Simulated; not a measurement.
**SiGeHO (sextet): correlated methods under varied settings**

Aim: run SiGeHO (sextet) at one geometry under a spread of methods and options, and see what each costs and gives.

Method: the settings change from run to run; program: unnamed code, Gaussian basis.

28 further runs of the same task are left out: 13 that didn't finish, 15 set aside as unsound or not needed. Runs told in other sessions of the task aren't counted.

## (1) The system

The geometry is a PBE0/def2-TZVP stationary point (not a proven minimum) of the parent state, kept for this charge and spin. No spin-orbit coupling is included. The filled d shell of Ge may be among the frozen orbitals whatever the setting's name suggests.

4 atoms, charge 0, spin multiplicity 6.

Atoms are counted from 1 here; the program's logs count them from 0.

Bond lengths: Ge1–Si2 2.367 Å, Ge1–H4 1.571 Å, Si2–O3 1.578 Å. Angles: Si2–Ge1–H4 126.9°, Ge1–Si2–O3 76.8°.

## (2) MP2 on UHF/cc-pVDZ

Contents of in.yaml:

```yaml
crystal:
  periodic: [false, false, false]
  atoms:
    - {symbol: Ge, position_ang: [0.000000, -0.041029, 0.851607]}
    - {symbol: Si, position_ang: [0.000000, 0.618777, -1.421905]}
    - {symbol: O, position_ang: [0.000000, -0.956801, -1.503152]}
    - {symbol: H, position_ang: [0.000000, 0.902764, 2.107007]}
basis:
  gaussian: {orbitals: cc-pVDZ}
magnetization: {spin_polarized: true, initial_magnetization: 5}
correlation: {method: mp2, electrons: valence}
```

On the command line:

```bash
dft run in.yaml --threads 1 --pin off --events-out ev --progress --plain --max-ram 2393MiB
```

The log of the run:

```text
Functional definition: HF
  name "HF"
  cite "Fock, Z. Phys. 61, 126 (1930) doi:10.1007/BF01340294"
  parent pbe
  exchange = exact_x
  correlation = 0
684 factors; integrals over basis functions are off by at most 1.2e-3 eV
mean field evaluation 1: about -66380.0802 eV, gradient 1.5e1 eV
mean field evaluation 2: about -66380.0890 eV, gradient 1.5e1 eV
mean field evaluation 4: about -66382.1213 eV, gradient 3.9e0 eV
mean field evaluation 8: about -66382.7772 eV, gradient 6.3e-1 eV
mean field evaluation 16: about -66382.8165 eV, gradient 2.2e-6 eV
mean field evaluation 32: about -66382.3905 eV, gradient 1.4e-1 eV
mean field evaluation 64: about -66381.1193 eV, gradient 1.2e1 eV
mean field evaluation 96: about -66382.3911 eV, gradient 1.4e-1 eV
mean field -66382.81647802 eV, -2439.5235096781 hartree, gradient 2.2e-6 eV, S^2 8.779791; 9 other end points of the search recorded, 0 dependent functions left out
15 core orbitals not correlated: weight in the atoms' cores, before any rotation towards them, 1.000 or more for the frozen orbitals, at most 0.000 for the correlated occupied ones
reference -66382.81647802 eV, -2439.5235096781 hartree; 15, 10 occupied and 34, 39 virtual orbitals, 684 factors
second order -7.54605607 eV of doubles, -0.00000000 eV of singles
Total energy: -66390.36253409 eV, -2439.8008221239 hartree
```

Run time: 7.5 s. Hardware: 1 thread of Arm Neoverse V1, shared host.

From the report: ⟨S²⟩ of the determinant 8.780 (pure sextet: 8.75).

## (3) CASSCF(5,8)/6-31G

Edit in.yaml of step 2 so:

```diff
@@ -8,4 +8,5 @@
 basis:
-  gaussian: {orbitals: cc-pVDZ}
-magnetization: {spin_polarized: true, initial_magnetization: 5}
-correlation: {method: mp2, electrons: valence}
+  gaussian: {orbitals: 6-31G}
+magnetization: {spin_polarized: false, initial_magnetization: 5}
+correlation: {active_space: {window: {electrons: 5, orbitals: 8}, states: [{multiplicity: 6, weights: [1, 1, 1, 1]}], root: 1}}
+output: {forces: true}
```

Launched as before.

The log of the run:

```text
Functional definition: HF
  name "HF"
  cite "Fock, Z. Phys. 61, 126 (1930) doi:10.1007/BF01340294"
  parent pbe
  exchange = exact_x
  correlation = 0
940 factors; integrals over basis functions are off by at most 6.8e-8 eV
mean field evaluation 1: about -66366.7821 eV, gradient 3.0e1 eV
mean field evaluation 2: about -66366.9122 eV, gradient 3.0e1 eV
mean field evaluation 4: about -66370.8196 eV, gradient 4.6e0 eV
mean field evaluation 8: about -66371.8168 eV, gradient 7.4e-1 eV
mean field evaluation 16: about -66371.8757 eV, gradient 1.7e-2 eV
mean field evaluation 32: about -66371.5319 eV, gradient 1.7e-6 eV
mean field evaluation 64: about -66371.7968 eV, gradient 1.0e0 eV
mean field evaluation 96: about -66369.0457 eV, gradient 4.2e0 eV
mean field evaluation 128: about -66371.8757 eV, gradient 1.1e-3 eV
mean field -66371.87568321 eV, -2439.1214428849 hartree, gradient 2.9e-6 eV, S^2 8.750000; 9 other end points of the search recorded, 0 dependent functions left out
reference -66371.87568321 eV, -2439.1214428849 hartree; 30, 25 occupied and 23, 28 virtual orbitals, 940 factors
state -66371.84251806 eV, -2439.1202240882 hartree
state -66369.30469226 eV, -2439.0269607100 hartree
state -66367.40882715 eV, -2438.9572889522 hartree
state -66366.73662764 eV, -2438.9325860759 hartree
the calculation of the forces begins
Total energy: -66369.30469226 eV, -2439.0269607100 hartree
Atom 0 at     0.000000    -0.041029     0.851607 Å, force    -0.000000    -0.553775     3.222569 eV/Å
Atom 1 at     0.000000     0.618777    -1.421905 Å, force     0.000000     8.626821    -2.135490 eV/Å
Atom 2 at     0.000000    -0.956801    -1.503152 Å, force     0.000000    -7.841972    -0.536506 eV/Å
Atom 3 at     0.000000     0.902764     2.107007 Å, force    -0.000000    -0.231074    -0.550573 eV/Å
Dipole moment:     0.000000     0.565915     0.045706 e Å
```

It took 14 s on 1 thread of Arm Neoverse V1, shared host.

From the report: 56 determinants; active occupations (of the averaged states) 1.00, 1.00, 1.00, 0.76, 0.49, 0.48, 0.25, 0.02.

## (4) CASSCF(15,10)/STO-3G

Edit in.yaml of step 3 so:

```diff
@@ -8,5 +8,4 @@
 basis:
-  gaussian: {orbitals: 6-31G}
+  gaussian: {orbitals: STO-3G}
 magnetization: {spin_polarized: false, initial_magnetization: 5}
-correlation: {active_space: {window: {electrons: 5, orbitals: 8}, states: [{multiplicity: 6, weights: [1, 1, 1, 1]}], root: 1}}
-output: {forces: true}
+correlation: {active_space: {window: {electrons: 15, orbitals: 10}}}
```

Same command.

The log of the run:

```text
Functional definition: HF
  name "HF"
  cite "Fock, Z. Phys. 61, 126 (1930) doi:10.1007/BF01340294"
  parent pbe
  exchange = exact_x
  correlation = 0
358 factors; integrals over basis functions are off by at most 4.2e-5 eV
mean field evaluation 1: about -65617.3433 eV, gradient 1.7e1 eV
mean field evaluation 2: about -65617.3947 eV, gradient 1.7e1 eV
mean field evaluation 4: about -65620.5308 eV, gradient 3.8e0 eV
mean field evaluation 8: about -65621.2331 eV, gradient 5.1e-1 eV
mean field evaluation 16: about -65621.2476 eV, gradient 2.0e-6 eV
mean field evaluation 32: about -65621.1126 eV, gradient 1.1e-2 eV
mean field evaluation 64: about -65621.1146 eV, gradient 1.8e0 eV
mean field -65621.24756361 eV, -2411.5363682837 hartree, gradient 2.0e-6 eV, S^2 8.750000; 7 other end points of the search recorded, 0 dependent functions left out
reference -65621.24756361 eV, -2411.5363682837 hartree; 30, 25 occupied and 3, 8 virtual orbitals, 358 factors
state -65621.51488243 eV, -2411.5461920690 hartree
Total energy: -65621.51488243 eV, -2411.5461920690 hartree
```

Wall time 5.5 s (1 thread of Arm Neoverse V1, shared host).

From the report: 252 determinants; active occupations 2.00, 2.00, 1.99, 1.99, 1.98, 1.02, 1.01, 1.01, 1.00, 1.00.

## (5) CCSDT on UHF/STO-3G

Edit in.yaml of step 4 so:

```diff
@@ -8,4 +8,5 @@
 basis:
-  gaussian: {orbitals: STO-3G}
-magnetization: {spin_polarized: false, initial_magnetization: 5}
-correlation: {active_space: {window: {electrons: 15, orbitals: 10}}}
+  gaussian: {orbitals: STO-3G, fitting: {mean_field: def2-universal-jkfit}}
+magnetization: {spin_polarized: true, initial_magnetization: 5}
+correlation: {method: ccsdt, electrons: all}
+scf: {lower_state_search: off}
```

The command is unchanged.

The log of the run:

```text
Functional definition: HF
  name "HF"
  cite "Fock, Z. Phys. 61, 126 (1930) doi:10.1007/BF01340294"
  parent pbe
  exchange = exact_x
  correlation = 0
these checks for a lower state are left out or cut short: stability, starts, cluster_reference, orbital_swaps, neighbouring_geometries, increment
489 factors; integrals over basis functions are off by at most 1.6e-2 eV
mean field evaluation 1: about -65619.4900 eV, gradient 7.8e0 eV
mean field evaluation 2: about -65620.5688 eV, gradient 3.8e0 eV
mean field evaluation 4: about -65621.1625 eV, gradient 1.3e0 eV
mean field evaluation 8: about -65621.3258 eV, gradient 2.0e-2 eV
mean field -65621.32581868 eV, -2411.5392441043 hartree, gradient 1.2e-6 eV, S^2 8.757372; 0 other end points of the search recorded, 0 dependent functions left out
reference -65621.32581868 eV, -2411.5392441043 hartree; 30, 25 occupied and 3, 8 virtual orbitals, 489 factors
second order -1.43431254 eV of doubles, -0.00000000 eV of singles
cycle   1  -1.76984189 eV  change   -3.4e-1 eV  update   8.1e-2
cycle   2  -2.04767371 eV  change   -2.8e-1 eV  update   4.3e-2
cycle   3  -2.17977345 eV  change   -1.3e-1 eV  update   3.0e-2
cycle   4  -2.21979108 eV  change   -4.0e-2 eV  update   1.7e-2
cycle   5  -2.23789649 eV  change   -1.8e-2 eV  update   1.2e-2
cycle   6  -2.24886423 eV  change   -1.1e-2 eV  update   8.5e-3
cycle   7  -2.25464839 eV  change   -5.8e-3 eV  update   7.3e-3
cycle   8  -2.25429742 eV  change    3.5e-4 eV  update   4.2e-3
cycle   9  -2.25542127 eV  change   -1.1e-3 eV  update   4.3e-3
cycle  10  -2.25679835 eV  change   -1.4e-3 eV  update   2.9e-3
cycle  11  -2.25665075 eV  change    1.5e-4 eV  update   2.3e-3
cycle  12  -2.25658099 eV  change    7.0e-5 eV  update   2.8e-3
cycle  13  -2.25637898 eV  change    2.0e-4 eV  update   2.4e-3
cycle  14  -2.25617838 eV  change    2.0e-4 eV  update   1.6e-3
cycle  15  -2.25609134 eV  change    8.7e-5 eV  update   7.3e-4
cycle  16  -2.25606110 eV  change    3.0e-5 eV  update   2.2e-4
cycle  17  -2.25605744 eV  change    3.7e-6 eV  update   9.2e-5
cycle  18  -2.25606054 eV  change   -3.1e-6 eV  update   8.3e-5
cycle  19  -2.25606283 eV  change   -2.3e-6 eV  update   8.1e-5
cycle  20  -2.25606061 eV  change    2.2e-6 eV  update   5.5e-5
cycle  21  -2.25605562 eV  change    5.0e-6 eV  update   3.7e-5
cycle  22  -2.25604724 eV  change    8.4e-6 eV  update   2.6e-5
cycle  23  -2.25604191 eV  change    5.3e-6 eV  update   1.0e-5
cycle  24  -2.25603758 eV  change    4.3e-6 eV  update   1.6e-5
cycle  25  -2.25603485 eV  change    2.7e-6 eV  update   2.0e-5
cycle  26  -2.25603427 eV  change    5.7e-7 eV  update   1.3e-5
cycle  27  -2.25603434 eV  change   -6.6e-8 eV  update   7.8e-6
cycle  28  -2.25603440 eV  change   -6.1e-8 eV  update   3.3e-6
Total energy: -65623.58185308 eV, -2411.6221518392 hartree
Checks for a lower state left out: stability, starts, cluster_reference, orbital_swaps, neighbouring_geometries, increment
```

Wall time 30 s (1 thread of Arm Neoverse V1, shared host); peak memory 0.28 GiB.

From the report: ⟨S²⟩ of the determinant 8.757 (pure sextet: 8.75); correlation -2.2560 eV; T1 0.019; largest double amplitude 0.07.

## (6) CCSD on UHF/6-31G*

Edit in.yaml of step 5 so:

```diff
@@ -8,5 +8,4 @@
 basis:
-  gaussian: {orbitals: STO-3G, fitting: {mean_field: def2-universal-jkfit}}
+  gaussian: {orbitals: "6-31G*"}
 magnetization: {spin_polarized: true, initial_magnetization: 5}
-correlation: {method: ccsdt, electrons: all}
-scf: {lower_state_search: off}
+correlation: {method: ccsd, electrons: outside_noble_gas}
```

The command is unchanged.

The log of the run:

```text
Functional definition: HF
  name "HF"
  cite "Fock, Z. Phys. 61, 126 (1930) doi:10.1007/BF01340294"
  parent pbe
  exchange = exact_x
  correlation = 0
634 factors; integrals over basis functions are off by at most 1.0e-3 eV
mean field evaluation 1: about -66372.5013 eV, gradient 1.6e1 eV
mean field evaluation 2: about -66372.5472 eV, gradient 1.6e1 eV
mean field evaluation 4: about -66374.6693 eV, gradient 4.0e0 eV
mean field evaluation 8: about -66375.3559 eV, gradient 7.6e-1 eV
mean field evaluation 16: about -66375.4109 eV, gradient 9.9e-3 eV
mean field evaluation 32: about -66375.4089 eV, gradient 1.8e-1 eV
mean field evaluation 64: about -66375.0536 eV, gradient 8.8e-4 eV
mean field evaluation 96: about -66375.0536 eV, gradient 5.3e-5 eV
mean field evaluation 128: about -66375.0536 eV, gradient 7.0e-4 eV
mean field evaluation 160: about -66375.0536 eV, gradient 9.3e-3 eV
mean field evaluation 192: about -66366.9724 eV, gradient 1.0e1 eV
mean field evaluation 224: about -66373.1671 eV, gradient 1.2e-1 eV
mean field evaluation 256: about -66372.4323 eV, gradient 1.8e-2 eV
mean field evaluation 288: about -66369.6699 eV, gradient 1.3e1 eV
mean field evaluation 320: about -66372.2831 eV, gradient 1.5e0 eV
mean field evaluation 352: about -66373.1680 eV, gradient 7.3e-2 eV
mean field evaluation 384: about -66371.2262 eV, gradient 1.8e0 eV
mean field evaluation 416: about -66375.4080 eV, gradient 1.9e-1 eV
mean field evaluation 448: about -66375.4109 eV, gradient 1.3e-3 eV
mean field -66375.41093560 eV, -2439.2513610140 hartree, gradient 2.1e-6 eV, S^2 8.776933; 11 other end points of the search recorded, 0 dependent functions left out
determinant -66375.41093560 eV, -2439.2513610140 hartree, with singles and doubles -66383.11511754 eV, -2439.5344844782 hartree
determinant -66375.05360916 eV, -2439.2382295093 hartree, with singles and doubles -66382.56343915 eV, -2439.5142106710 hartree
determinant -66373.16834287 eV, -2439.1689472510 hartree, with singles and doubles -66381.12331472 eV, -2439.4612870744 hartree
determinant -66372.43232141 eV, -2439.1418989613 hartree, with singles and doubles -66380.21049896 eV, -2439.4277417142 hartree
20 core orbitals not correlated: weight in the atoms' cores, before any rotation towards them, 0.999 or more for the frozen orbitals, at most 0.000 for the correlated occupied ones
reference -66375.41093560 eV, -2439.2513610140 hartree; 10, 5 occupied and 41, 46 virtual orbitals, 634 factors
second order -6.66561536 eV of doubles, -0.00000000 eV of singles
cycle   1  -7.70603788 eV  change   -1.9e-3 eV  update   9.5e-3
cycle   2  -7.72225672 eV  change   -1.6e-2 eV  update   8.1e-3
cycle   3  -7.73085514 eV  change   -8.6e-3 eV  update   5.4e-3
cycle   4  -7.73412585 eV  change   -3.3e-3 eV  update   2.0e-3
cycle   5  -7.73761607 eV  change   -3.5e-3 eV  update   8.9e-4
cycle   6  -7.73939811 eV  change   -1.8e-3 eV  update   4.3e-4
cycle   7  -7.73923312 eV  change    1.6e-4 eV  update   2.4e-4
cycle   8  -7.73900030 eV  change    2.3e-4 eV  update   1.2e-4
cycle   9  -7.73894438 eV  change    5.6e-5 eV  update   4.9e-5
cycle  10  -7.73891581 eV  change    2.9e-5 eV  update   2.4e-5
cycle  11  -7.73892494 eV  change   -9.1e-6 eV  update   9.3e-6
Total energy: -66383.14986054 eV, -2439.5357612598 hartree
```

It took 20 s on 1 thread of Arm Neoverse V1, shared host.

From the report: ⟨S²⟩ of the determinant 8.777 (pure sextet: 8.75); correlation -7.7389 eV; T1 0.051; largest double amplitude 0.04.

## (7) MP2 on ROHF/def2-SVP

Edit in.yaml of step 6 so:

```diff
@@ -8,4 +8,6 @@
 basis:
-  gaussian: {orbitals: "6-31G*"}
-magnetization: {spin_polarized: true, initial_magnetization: 5}
-correlation: {method: ccsd, electrons: outside_noble_gas}
+  gaussian: {orbitals: def2-SVP}
+magnetization: {spin_polarized: false, initial_magnetization: 5}
+correlation: {method: mp2, electrons: outside_noble_gas}
+accuracy: high
+output: {forces: true}
```

The command is unchanged.

The log of the run:

```text
Functional definition: HF
  name "HF"
  cite "Fock, Z. Phys. 61, 126 (1930) doi:10.1007/BF01340294"
  parent pbe
  exchange = exact_x
  correlation = 0
1284 factors; integrals over basis functions are off by at most 1.2e-8 eV
mean field evaluation 1: about -66367.2567 eV, gradient 3.1e1 eV
mean field evaluation 2: about -66367.3303 eV, gradient 3.1e1 eV
mean field evaluation 4: about -66370.8899 eV, gradient 5.4e0 eV
mean field evaluation 8: about -66371.8618 eV, gradient 1.2e0 eV
mean field evaluation 16: about -66371.9122 eV, gradient 1.3e-1 eV
mean field evaluation 32: about -66371.5173 eV, gradient 8.2e-1 eV
mean field evaluation 64: about -66371.5605 eV, gradient 4.4e-1 eV
mean field evaluation 96: about -66371.4290 eV, gradient 4.0e0 eV
mean field evaluation 128: about -66370.7997 eV, gradient 5.3e0 eV
mean field -66371.91347216 eV, -2439.1228316031 hartree, gradient 3.1e-8 eV, S^2 8.750000; 9 other end points of the search recorded, 0 dependent functions left out
mean field evaluation 160: about -66372.0542 eV, gradient 7.6e-1 eV
mean field evaluation 192: about -66371.8047 eV, gradient 1.2e-1 eV
20 core orbitals not correlated: weight in the atoms' cores, before any rotation towards them, 0.999 or more for the frozen orbitals, at most 0.000 for the correlated occupied ones
reference -66371.91347216 eV, -2439.1228316031 hartree; 10, 5 occupied and 39, 44 virtual orbitals, 1284 factors
second order -7.11291288 eV of doubles, -0.16616214 eV of singles
the calculation of the forces begins
Total energy: -66379.19254717 eV, -2439.3903326760 hartree
Atom 0 at     0.000000    -0.041029     0.851607 Å, force    -0.000000    -0.285031     1.529646 eV/Å
Atom 1 at     0.000000     0.618777    -1.421905 Å, force     0.000000     4.399188    -0.974511 eV/Å
Atom 2 at     0.000000    -0.956801    -1.503152 Å, force     0.000000    -3.947261    -0.134786 eV/Å
Atom 3 at     0.000000     0.902764     2.107007 Å, force    -0.000000    -0.166895    -0.420348 eV/Å
Dipole moment:     0.000000     0.387776    -0.076180 e Å
```

It took 19 s on 1 thread of Arm Neoverse V1, shared host.

## (8) HF (ROHF)/STO-3G

Edit in.yaml of step 7 so:

```diff
@@ -8,6 +8,6 @@
 basis:
-  gaussian: {orbitals: def2-SVP}
+  gaussian: {orbitals: STO-3G}
 magnetization: {spin_polarized: false, initial_magnetization: 5}
-correlation: {method: mp2, electrons: outside_noble_gas}
-accuracy: high
-output: {forces: true}
+hamiltonian: {xc: hf}
+scf: {lower_state_search: off}
+output: {orbitals: {seedname: orbitals}}
```

The command is unchanged.

The log of the run:

```text
Functional definition: HF
  name "HF"
  cite "Fock, Z. Phys. 61, 126 (1930) doi:10.1007/BF01340294"
  parent pbe
  exchange = exact_x
  correlation = 0
these checks for a lower state are left out or cut short: stability, starts, cluster_reference, orbital_swaps, neighbouring_geometries, increment
358 factors; integrals over basis functions are off by at most 4.2e-5 eV
mean field evaluation 1: about -65617.3433 eV, gradient 1.7e1 eV
mean field evaluation 2: about -65617.3947 eV, gradient 1.7e1 eV
mean field evaluation 4: about -65620.5308 eV, gradient 3.8e0 eV
mean field evaluation 8: about -65621.2331 eV, gradient 5.1e-1 eV
mean field evaluation 16: about -65621.2476 eV, gradient 2.0e-6 eV
mean field -65621.24756361 eV, -2411.5363682837 hartree, gradient 1.9e-6 eV, S^2 8.750000; 0 other end points of the search recorded, 0 dependent functions left out
reference -65621.24756361 eV, -2411.5363682837 hartree; 30, 25 occupied and 3, 8 virtual orbitals, 358 factors
Total energy: -65621.24756361 eV, -2411.5363682837 hartree
Checks for a lower state left out: stability, starts, cluster_reference, orbital_swaps, neighbouring_geometries, increment
```

It took 0.24 s on 1 thread of Arm Neoverse V1, shared host.

(Part 1 of 2 ends here.)
